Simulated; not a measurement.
# CO on a Na(100) slab cut from the Im-3m phase: a line through an energy map

One line of a two-coordinate grid on CO on a Na(100) slab cut from the Im-3m phase (12 atoms of substrate and one adsorbate in a 2 × 2 cell): position of C13 along the diagonal of the surface cell, from above Na9 is varied, at height of C13 above the plane of Na9 = 3.53 Å.

Program: an electronic-structure code. Level of theory: DFT PBE, scalar-relativistic, plane waves, PAW. These are calculated values, not measurements.

3 further runs of the same task are left out: 3 set aside as unsound or not needed.

### 1 The structure to begin with

The structure is tetragonal, space group P4mm (No. 99). Conventional cell: a = 8.391 Å, b = 8.391 Å, c = 22.345 Å, α = 90.00°, β = 90.00°, γ = 90.00°. Around Na (site symmetry 4mm) lie 4 Na at 3.63 Å. Around Na (site symmetry 2mm) lie 4 Na at 3.63 Å. Around Na (site symmetry m) lie 8 Na at 3.63 Å. Na (site symmetry 4mm) is surrounded by 1 C at 3.53 Å and 4 Na at 3.63 Å. Around C (site symmetry 4mm) lie 1 O at 1.15 Å. Only part of the 9 independent sites is listed.

Coordinates:

```xyz
14
Lattice="8.3906 0.0000 0.0000 0.0000 8.3906 0.0000 0.0000 0.0000 22.3453" Properties=species:S:1:pos:R:3 pbc="T T T"
Na    2.0977    2.0977    4.0000
Na    2.0977    6.2930    4.0000
Na    6.2930    2.0977    4.0000
Na    6.2930    6.2930    4.0000
Na    0.0000    0.0000    6.0977
Na    0.0000    4.1953    6.0977
Na    4.1953    0.0000    6.0977
Na    4.1953    4.1953    6.0977
Na    2.0977    2.0977    8.1953
Na    2.0977    6.2930    8.1953
Na    6.2930    2.0977    8.1953
Na    6.2930    6.2930    8.1953
C     2.0977    2.0977   11.7253
O     2.0977    2.0977   12.8753
```

This is the geometry of the first run shown, built on a cell relaxed beforehand with the same method.

### 2 What is varied

Atoms count from 1 in the order of the input.

CO is moved along a line over the surface and along the normal, above a rigid substrate.

The axes are (1) position of C13 along the diagonal of the surface cell, from above Na9: 8 values from 0.00 to 5.19 Å, periodic; (2) height of C13 above the plane of Na9: 8 values from −0.07 to 4.23 Å.

Nothing else is relaxed. Points are written as (first, second).

### 3 The run at (0.00 Å, 3.53 Å)

The cell repeats along c, and a dipole correction in the vacuum removes the field between the copies.

Contents of input.yaml:

```yaml
crystal:
  lattice:
    - [8.3906381142, 0.0, 0.0]
    - [0.0, 8.3906381142, 0.0]
    - [0.0, 0.0, 22.3453190567]
  atoms:
    - { symbol: Na, position: [0.25, 0.25, 0.1790084084] }
    - { symbol: Na, position: [0.25, 0.75, 0.1790084084] }
    - { symbol: Na, position: [0.75, 0.25, 0.1790084084] }
    - { symbol: Na, position: [0.75, 0.75, 0.1790084084] }
    - { symbol: Na, position: [0.0, 0.0, 0.2728830818] }
    - { symbol: Na, position: [0.0, 0.5, 0.2728830818] }
    - { symbol: Na, position: [0.5, 0.0, 0.2728830818] }
    - { symbol: Na, position: [0.5, 0.5, 0.2728830818] }
    - { symbol: Na, position: [0.25, 0.25, 0.3667577552] }
    - { symbol: Na, position: [0.25, 0.75, 0.3667577552] }
    - { symbol: Na, position: [0.75, 0.25, 0.3667577552] }
    - { symbol: Na, position: [0.75, 0.75, 0.3667577552] }
    - { symbol: C, position: [0.25, 0.25, 0.5247326756] }
    - { symbol: O, position: [0.25, 0.25, 0.5761975931] }
basis:
  ecutwfc: 420
kpoints:
  mp_grid: { grid: [3, 3, 1] }
hamiltonian:
  xc: pbe
scf:
  occupations: { method: gaussian, width: 0.1 }
output:
  forces: true
  eigenvalues: true
efield:
  axis: 3
  dipole_correction: true
  ramp_width: 0.04
```

The run is started by

```console
> dft run input.yaml --threads 4 --pin off --max-ram 12288MiB --backend cpu --events-out ev --progress --plain --runs-dir out
```

Standard output (excerpt; [...] marks lines left out):

```text
Warning: RAYON_NUM_THREADS=4 ignored (pool sized by the plan → 4); use --threads N
[...]
Pseudopotentials: kind: paw
Pseudopotential: Na, paw, valence charge 9, recommended cutoff 420 eV (normal), Na.paw
Pseudopotential: C, paw, valence charge 4, recommended cutoff 420 eV (normal), C.paw
Pseudopotential: O, paw, valence charge 6, recommended cutoff 420 eV (normal), O.paw
Functional definition: PBE
[...]
Crystal: 14 atoms, lattice volume = 1573.173 Å³
Basis set: ecut = 420 eV, 30687 PW (Γ), exchange–correlation on 120×120×300 points (8 copies of the dense FFT grid, shifted against one another)
Bands: 73, of which v1, the nominal top of the filled ones, is band 59 counted from 1 (58 counted from 0)
Symmetry: 8 space group operations
Space group: P4mm (ITA 99), of the structure as read, at distance tolerance 1.2e-4 Å
k-points: 3 of 9
[...]
SCF iter   1: F=—  HF=-18651.918023 eV  |F-HF|=—  |Δ(HF+E_count)|=         —  Δρ=1.73e-3  dr2=2.66e-1  ethr=1.77e-3  p=-0.462 e·Å  D=-5.32e-2 V/Å  ΔV_dip=1.19 eV  dr2_dipole=1.35e-1  V_vac-E_F(+/−)=3.77/2.59 eV  ⟨swp⟩=18.3  Hψ=1438  notcnv=0
[...]
SCF iter  10: F=-18651.817722 eV  HF=-18651.817722 eV  |F-HF|=1.28e-9  |Δ(HF+E_count)|=   4.02e-8  Δρ=7.31e-7  dr2=2.69e-8  ethr=8.47e-11  p=-0.060 e·Å  D=-6.91e-3 V/Å  ΔV_dip=0.15 eV  dr2_dipole=6.76e-10  V_vac-E_F(+/−)=2.89/2.73 eV  ⟨swp⟩=18.0  Hψ=979  notcnv=0
WARN: efield: at this solve's end the planar-averaged density reaches 1.89e-5 e/Å³ inside the ramp window [0.8129, 0.9424] (bound 1e-5 e/Å³); by the running means of the window's planes the mean density over a ramp is at most 1.35e-5 e/Å³, which is held to the bound (the quickstart, § The [...]
SCF converged after 10 iterations
Free energy (F): -18651.817722 eV
[...]
E sigma→0 (E₀):  -18651.793705 eV
Entropy (-TS):   -0.048035 eV (-3.431 meV/atom)
Fermi energy:    -1.364331 eV
Dipole field:    D = -0.006895 V/Å  (p = -0.059941 e·Å, saw-weighted, corrected)
Work function:   Φ+ = 2.8869 eV   Φ− = 2.7328 eV
Levels:          The Fermi level and band energies are counted from a zero that moves with the ramp; work functions are not
Vacuum region:   at the solve's end the planar-averaged density reaches 1.89e-5 e/Å³ inside the ramp window [0.8129, 0.9424] (bound 1e-5 e/Å³); by the running means of the window's planes the mean density over a ramp is at most 1.35e-5 e/Å³, which is held to the bound (the quickstart, § [...]
--- Forces (eV/Å), atoms counted from 1 ---
  atom   1  Na     0.00000000    -0.00000000     0.01702763
  atom   2  Na     0.00000000     0.00000000     0.00403486
  atom   3  Na     0.00000000    -0.00000000     0.00403486
  atom   4  Na     0.00000000    -0.00000000     0.01621401
  atom   5  Na     0.00236803     0.00236803    -0.00147526
  atom   6  Na     0.00236803    -0.00236803    -0.00147526
  atom   7  Na    -0.00236803     0.00236803    -0.00147526
  atom   8  Na    -0.00236803    -0.00236803    -0.00147526
[...]
--- Band table (eV) ---
[...]
```

Wall time 9.6 s (4 threads of Arm Neoverse V1, shared host); peak memory 1.9 GiB.

From the log: work function 2.89 eV (top face), 2.73 eV (bottom face); gap on the mesh 0.06 eV, too small against the smearing to count; dipole along +c -0.060 e·Å per cell.

### 4 Changing settings: occupations.method cold, occupations.width 0.005

Changes to input.yaml since step 3:

```diff
@@ -27,3 +27,3 @@
 scf:
-  occupations: { method: gaussian, width: 0.1 }
+  occupations: { method: cold, width: 0.005 }
 output:
```

The run is started by

```console
> dft run input.yaml --threads 4 --pin off --max-ram 12288MiB --backend cpu --events-out ev --progress --plain --runs-dir out
```

Standard output:

```text
Warning: RAYON_NUM_THREADS=4 ignored (pool sized by the plan → 4); use --threads N
Engine: dft, aarch64-unknown-linux-gnu
[... 5 set-up lines as earlier in the session ...]
  parameter kappa = 0.804
  parameter beta = 0.06672455060314922
  exchange = pbe_x(kappa = kappa, mu = beta*pi^2/3)
  correlation = pbe_c(beta = beta)
Crystal: 14 atoms, lattice volume = 1573.173 Å³
Basis set: ecut = 420 eV, 30687 PW (Γ), exchange–correlation on 120×120×300 points (8 copies of the dense FFT grid, shifted against one another)
Bands: 73, of which v1, the nominal top of the filled ones, is band 59 counted from 1 (58 counted from 0)
[... 2 set-up lines as earlier in the session ...]
k-points: 3 of 9
Non-local potential: Na, projectors of the file, l = 0: 3, l = 1: 2, l = 2: 1
Non-local potential: C, projectors of the file, l = 0: 2, l = 1: 2, l = 2: 1
Non-local potential: O, projectors of the file, l = 0: 2, l = 1: 2, l = 2: 1
PAW form: soft (Blöchl's): semilocal exchange-correlation on the pseudo side does not see the compensation charge
PAW one-centre angular grid: Na, 110 points (default); XC on 64 Gauss nodes
PAW one-centre angular grid: C, 110 points (default); XC on 64 Gauss nodes
PAW one-centre angular grid: O, 110 points (default); XC on 64 Gauss nodes
Initial density: superposition of atomic densities (neutral atoms: chi_scale 0, normalization atom), corrected by the library's trained network
Initial wavefunctions: pseudopotential atomic-orbital guess
Functional: x = pbe(κ = 0.804, μ = 0.2195149727645171), c = pbe(β = 0.06672455060314922)
SCF iter   1: F=—  HF=-18651.880839 eV  |F-HF|=—  |Δ(HF+E_count)|=         —  Δρ=1.73e-3  dr2=2.72e-1  ethr=1.77e-3  p=-0.462 e·Å  D=-5.32e-2 V/Å  ΔV_dip=1.19 eV  dr2_dipole=1.37e-1  V_vac-E_F(+/−)=3.77/2.59 eV  ⟨swp⟩=15.7  Hψ=1177  notcnv=0  defer=7
efield: sawtooth ramp at fractional position 0.8576 (placed from the atoms, in the widest stretch of the axis that holds none; the zero of the levels goes with the place), width 0.0400; the density the first Hamiltonian is built on has a dipole p = -0.462 e·Å; the dipole correction subtracts the counter field D = -5.32e-2 V/Å, which shifts the + side's vacuum level by +1.19 eV against the − side's; the planar-averaged density in the ramp window peaks in size at 1.8e-5 e/Å³
preconditioner: auto → Resta (q_TF=auto, 1.772 Å⁻¹)  ε∞=2.2  [insulator: Δε(μ)=0.023 eV  Ē_g=3.202 eV  σ=0.005 eV  W_gap=1.00  n_scr=168 (ndim 8)  ℏωp=3.5 eV  f_vac=0.601  D(μ)=0.00/eV (n_scr^D=0)  ε∞_Penn≈2.2  vacuum switching on, ρ_ref=7.4e-4 e/Å³]
SCF iter   2: F=—  HF=-18651.873554 eV  |F-HF|=—  |Δ(HF+E_count)|=   7.20e-4  S|Δr|=   1.09e-1  Δρ=1.52e-3  dr2=1.15e0  ethr=2.30e-4  p=-0.011 e·Å  D=-1.28e-3 V/Å  ΔV_dip=0.03 eV  dr2_dipole=4.20e-1  V_vac-E_F(+/−)=3.00/2.97 eV  ⟨swp⟩=5.7  Hψ=360  notcnv=0  defer=20  recentre
SCF iter   3: F=—  HF=-18651.820985 eV  |F-HF|=—  |Δ(HF+E_count)|=   5.26e-2  S|Δr|=   2.12e-6  Δρ=1.04e-3  dr2=1.57e-1  ethr=2.30e-4  p=-0.333 e·Å  D=-3.84e-2 V/Å  ΔV_dip=0.86 eV  dr2_dipole=9.03e-2  V_vac-E_F(+/−)=3.49/2.63 eV  ⟨swp⟩=4.3  Hψ=320  notcnv=0  defer=12
SCF iter   4: F=—  HF=-18651.778609 eV  |F-HF|=—  |Δ(HF+E_count)|=   4.24e-2  S|Δr|=   1.21e-6  Δρ=5.39e-4  dr2=2.53e-2  ethr=1.33e-4  p=-0.166 e·Å  D=-1.91e-2 V/Å  ΔV_dip=0.43 eV  dr2_dipole=1.46e-3  V_vac-E_F(+/−)=3.16/2.74 eV  ⟨swp⟩=4.0  Hψ=283  notcnv=0  defer=14
SCF iter   5: F=—  HF=-18651.777178 eV  |F-HF|=—  |Δ(HF+E_count)|=   1.43e-3  S|Δr|=   7.68e-7  Δρ=3.94e-4  dr2=9.29e-3  ethr=2.15e-5  p=-0.058 e·Å  D=-6.66e-3 V/Å  ΔV_dip=0.15 eV  dr2_dipole=3.59e-3  V_vac-E_F(+/−)=2.90/2.75 eV  ⟨swp⟩=4.0  Hψ=336  notcnv=0  defer=22
SCF iter   6: F=—  HF=-18651.784069 eV  |F-HF|=—  |Δ(HF+E_count)|=   6.89e-3  S|Δr|=   6.85e-6  Δρ=3.04e-4  dr2=3.41e-3  ethr=7.87e-6  p=-0.099 e·Å  D=-1.14e-2 V/Å  ΔV_dip=0.25 eV  dr2_dipole=6.78e-4  V_vac-E_F(+/−)=2.99/2.74 eV  ⟨swp⟩=4.0  Hψ=392  notcnv=0  defer=21
SCF iter   7: F=—  HF=-18651.785562 eV  |F-HF|=—  |Δ(HF+E_count)|=   1.49e-3  S|Δr|=   1.56e-6  Δρ=1.35e-4  dr2=1.45e-3  ethr=2.89e-6  p=-0.091 e·Å  D=-1.05e-2 V/Å  ΔV_dip=0.23 eV  dr2_dipole=4.49e-4  V_vac-E_F(+/−)=2.96/2.73 eV  ⟨swp⟩=2.3  Hψ=297  notcnv=0  defer=21
SCF iter   8: F=—  HF=-18651.786005 eV  |F-HF|=—  |Δ(HF+E_count)|=   4.43e-4  S|Δr|=   3.32e-6  Δρ=6.90e-5  dr2=1.51e-4  ethr=1.23e-6  p=-0.081 e·Å  D=-9.29e-3 V/Å  ΔV_dip=0.21 eV  dr2_dipole=4.29e-5  V_vac-E_F(+/−)=2.93/2.73 eV  ⟨swp⟩=3.0  Hψ=251  notcnv=0  defer=21
SCF iter   9: F=—  HF=-18651.786134 eV  |F-HF|=—  |Δ(HF+E_count)|=   1.29e-4  S|Δr|=   8.62e-7  Δρ=9.35e-6  dr2=4.56e-6  ethr=1.28e-7  p=-0.078 e·Å  D=-8.97e-3 V/Å  ΔV_dip=0.20 eV  dr2_dipole=4.34e-7  V_vac-E_F(+/−)=2.92/2.72 eV  ⟨swp⟩=2.3  Hψ=358  notcnv=0  defer=21
SCF iter  10: F=—  HF=-18651.785985 eV  |F-HF|=—  |Δ(HF+E_count)|=   1.49e-4  S|Δr|=   1.67e-7  Δρ=3.82e-6  dr2=8.57e-7  ethr=3.87e-9  p=-0.078 e·Å  D=-9.02e-3 V/Å  ΔV_dip=0.20 eV  dr2_dipole=2.27e-7  V_vac-E_F(+/−)=2.92/2.72 eV  ⟨swp⟩=3.3  Hψ=329  notcnv=0  defer=22
SCF iter  11: F=—  HF=-18651.785984 eV  |F-HF|=—  |Δ(HF+E_count)|=   6.69e-7  S|Δr|=   5.94e-8  Δρ=1.42e-6  dr2=1.21e-7  ethr=7.27e-10  p=-0.078 e·Å  D=-9.01e-3 V/Å  ΔV_dip=0.20 eV  dr2_dipole=4.20e-8  V_vac-E_F(+/−)=2.92/2.72 eV  ⟨swp⟩=2.0  Hψ=224  notcnv=0  defer=21
SCF iter  12: F=-18651.785984 eV  HF=-18651.785984 eV  |F-HF|=5.95e-8  |Δ(HF+E_count)|=   6.05e-8  S|Δr|=   1.78e-8  Δρ=4.28e-7  dr2=3.36e-8  ethr=8.47e-11  p=-0.078 e·Å  D=-8.99e-3 V/Å  ΔV_dip=0.20 eV  dr2_dipole=1.28e-8  V_vac-E_F(+/−)=2.92/2.72 eV  ⟨swp⟩=45.3  Hψ=1164  notcnv=0
WARN: efield: at this solve's end the planar-averaged density reaches 1.90e-5 e/Å³ inside the ramp window [0.8129, 0.9424] (bound 1e-5 e/Å³); by the running means of the window's planes the mean density over a ramp is at most 1.35e-5 e/Å³, which is held to the bound (the quickstart, § The vacuum guard, A window that rings); the window's nearer edge stands 5.29 Å from this solve's nearest atom along the axis. Its work functions, free energy, forces, stress, dipole, levels and responses can be off, and this figure does not tell by how much. A short vacuum, a low `basis.ecutwfc` or `basis.ecutrho_ratio` and negative occupations (`scf.occupations.method`) can put density there. See the manual's quickstart, § The vacuum guard
SCF 1 converged in 12 iterations: F = -18651.785984 eV  dr2 = 3.36e-8
SCF converged after 12 iterations
Stability not checked: this state was not tested for a lower state beside it, because cold or Methfessel-Paxton smearing, or corrected tetrahedra, fill the levels in a way that the test cannot read (fill_not_monotonic; see scf.lower_state_search)
Free energy (F): -18651.785984 eV
F+E_penalty+E_count: -18651.785984 eV  (lagrangian_ev)
Harris-Foulkes:  -18651.785984 eV  (|F-HF|=5.95e-8)
Internal energy: -18651.785984 eV  (E = F + TS)
E sigma→0 (E₀):  -18651.785984 eV
Fermi energy:    -1.374937 eV
Step filling:    the computed levels leave a gap of 0.0409 eV = 8.2 smearing widths at the electron count; against every level under it full and every level over it empty, smearing changes F+E_penalty+E_count by +4.33e-10 meV and its σ→0 estimate by -4.43e-8 meV
Dipole field:    D = -0.009048 V/Å  (p = -0.078660 e·Å, saw-weighted, corrected)
Work function:   Φ+ = 2.9239 eV   Φ− = 2.7217 eV
Levels:          The Fermi level and band energies are counted from a zero that moves with the ramp; work functions are not
Vacuum region:   at the solve's end the planar-averaged density reaches 1.90e-5 e/Å³ inside the ramp window [0.8129, 0.9424] (bound 1e-5 e/Å³); by the running means of the window's planes the mean density over a ramp is at most 1.35e-5 e/Å³, which is held to the bound (the quickstart, § The vacuum guard, A window that rings)
--- Per-component energies (eV) ---
  E_band       = -3373.538237
  E_kinetic    = 1691.420290
  E_local      = -47134.196923  (includes V_loc(G=0)·N_el)
  E_nonlocal   = 1458.048728
  E_hartree    = 20934.060836
  E_xc         = -574.052513
  E_vxc        = -734.017282  (∫ρ·V_xc dr)
  E_paw        = -3414.595283  (= ΣΔE_a)
  E_vpaw       = -520.998449  (= ΣTr[D̂ρ^β])
  E_aug_tail   = 0.002049  (compensation charges beyond the density's cutoff)
  E_efield     = 0.000356  (sawtooth field / dipole correction)
  E_vefield    = -1.925938  (∫n·V_field dr)
  E_ewald      = 8387.526475
  E_smearing   = 0.000000  (= −TS)
  E_closure    = 0.000000  (closes the sum)
  E_count      = 0.000000  (occupations off the electron count; not in F)
  Σ components = -18651.785984   (vs F -18651.785984, Δ=0.00e0)
--- Forces (eV/Å), atoms counted from 1 ---
  atom   1  Na     0.00000000     0.00000000     0.03423716
  atom   2  Na    -0.00000000     0.00000000    -0.00436319
  atom   3  Na    -0.00000000    -0.00000000    -0.00436319
  atom   4  Na     0.00000000     0.00000000     0.02706328
  atom   5  Na     0.00122671     0.00122671    -0.00335576
  atom   6  Na     0.00122671    -0.00122671    -0.00335576
  atom   7  Na    -0.00122671     0.00122671    -0.00335576
  atom   8  Na    -0.00122671    -0.00122671    -0.00335576
  atom   9  Na     0.00000000    -0.00000000     0.08861666
  atom  10  Na     0.00000000    -0.00000000     0.01100812
  atom  11  Na     0.00000000     0.00000000     0.01100812
  atom  12  Na    -0.00000000     0.00000000    -0.02102951
  atom  13  C      0.00000000     0.00000000     1.08794838
  atom  14  O     -0.00000000    -0.00000000    -1.21662657
  max |Σ_I F_I| component: 7.62e-5 eV/Å
--- Band table (eV) ---
  k-point 0: bands = ["-54.7550", "-54.7484", "-54.7448", "-54.7382", "-54.5423", "-54.5423", "-54.5313", "-54.5313", "-54.2074", "-54.2073", "-54.2073", "-54.2072", "-27.3781", "-26.6836", "-26.6778", "-26.6737", "-26.6667", "-26.6667", "-26.6601", "-26.6601", "-26.6578", "-26.6564", "-26.6564", "-26.6526", "-26.6526", "-26.4724", "-26.4721", "-26.4616", "-26.4615", "-26.4570", "-26.4570", "-26.4566", "-26.4566", "-26.4457", "-26.4457", "-26.4456", "-26.4456", "-26.1312", "-26.1300", "-26.1300", "-26.1299", "-26.1299", "-26.1292", "-26.1292", "-26.1292", "-26.1255", "-26.1251", "-26.1251", "-26.1245", "-12.5113", "-10.0299", "-10.0299", "-7.6321", "-3.9937", "-2.5425", "-1.9309", "-1.8917", "-1.7801", "-1.7801", "-0.8385", "-0.7785", "-0.7785", "-0.3993", "-0.3744", "-0.3743", "-0.3743", "0.0013", "0.0013", "0.3639", "0.5399", "0.7030", "1.0033", "1.0952"]
  k-point 1: bands = ["-54.7550", "-54.7484", "-54.7448", "-54.7382", "-54.5423", "-54.5423", "-54.5313", "-54.5313", "-54.2074", "-54.2073", "-54.2073", "-54.2072", "-27.3781", "-26.6836", "-26.6778", "-26.6737", "-26.6667", "-26.6667", "-26.6601", "-26.6601", "-26.6578", "-26.6564", "-26.6563", "-26.6526", "-26.6526", "-26.4723", "-26.4722", "-26.4616", "-26.4615", "-26.4570", "-26.4570", "-26.4567", "-26.4566", "-26.4457", "-26.4457", "-26.4456", "-26.4456", "-26.1307", "-26.1302", "-26.1297", "-26.1294", "-26.1293", "-26.1292", "-26.1289", "-26.1288", "-26.1265", "-26.1264", "-26.1251", "-26.1248", "-12.5113", "-10.0302", "-10.0299", "-7.6318", "-3.7512", "-3.0302", "-2.3070", "-1.6802", "-1.6049", "-1.5483", "-0.9931", "-0.8842", "-0.7684", "-0.7130", "-0.5491", "-0.2294", "-0.1883", "-0.1364", "0.1390", "0.4459", "0.5566", "0.7880", "1.1366", "1.2985"]
  k-point 2: bands = ["-54.7550", "-54.7484", "-54.7448", "-54.7382", "-54.5423", "-54.5423", "-54.5313", "-54.5313", "-54.2074", "-54.2073", "-54.2073", "-54.2073", "-27.3781", "-26.6836", "-26.6778", "-26.6737", "-26.6667", "-26.6667", "-26.6601", "-26.6601", "-26.6578", "-26.6563", "-26.6563", "-26.6526", "-26.6526", "-26.4723", "-26.4722", "-26.4616", "-26.4615", "-26.4570", "-26.4570", "-26.4567", "-26.4567", "-26.4457", "-26.4457", "-26.4456", "-26.4456", "-26.1298", "-26.1295", "-26.1294", "-26.1294", "-26.1292", "-26.1290", "-26.1289", "-26.1284", "-26.1269", "-26.1264", "-26.1263", "-26.1257", "-12.5113", "-10.0302", "-10.0301", "-7.6316", "-3.5098", "-2.8008", "-2.7826", "-2.0888", "-2.0668", "-1.3988", "-1.3579", "-0.8316", "-0.6934", "-0.5721", "-0.3196", "-0.0242", "-0.0010", "0.3516", "0.3818", "0.4378", "0.8606", "1.0110", "1.1962", "1.3376"]
```

Wall time 14 s (4 threads of Arm Neoverse V1, shared host); peak memory 1.9 GiB.

| run | ending | energy change | gap (eV) | force (eV/Å) | cycles | time |
| --- | --- | --- | --- | --- | --- | --- |
| step 3 | converged | 0 | 0.06 | 1.25 | 10 | 9.6 s |
| variant | converged | +0.6 meV/atom (σ→0) | 0.04 | 1.22 | 12 | 14 s |

Changing the smearing moves the energy by +0.6 meV/atom (σ→0 values), and the largest force goes from 1.25 to 1.22 eV/Å. Cost: 12 SCF cycles against 10, 14 s against 9.6 s.

(Continued in part 2 of 2.)
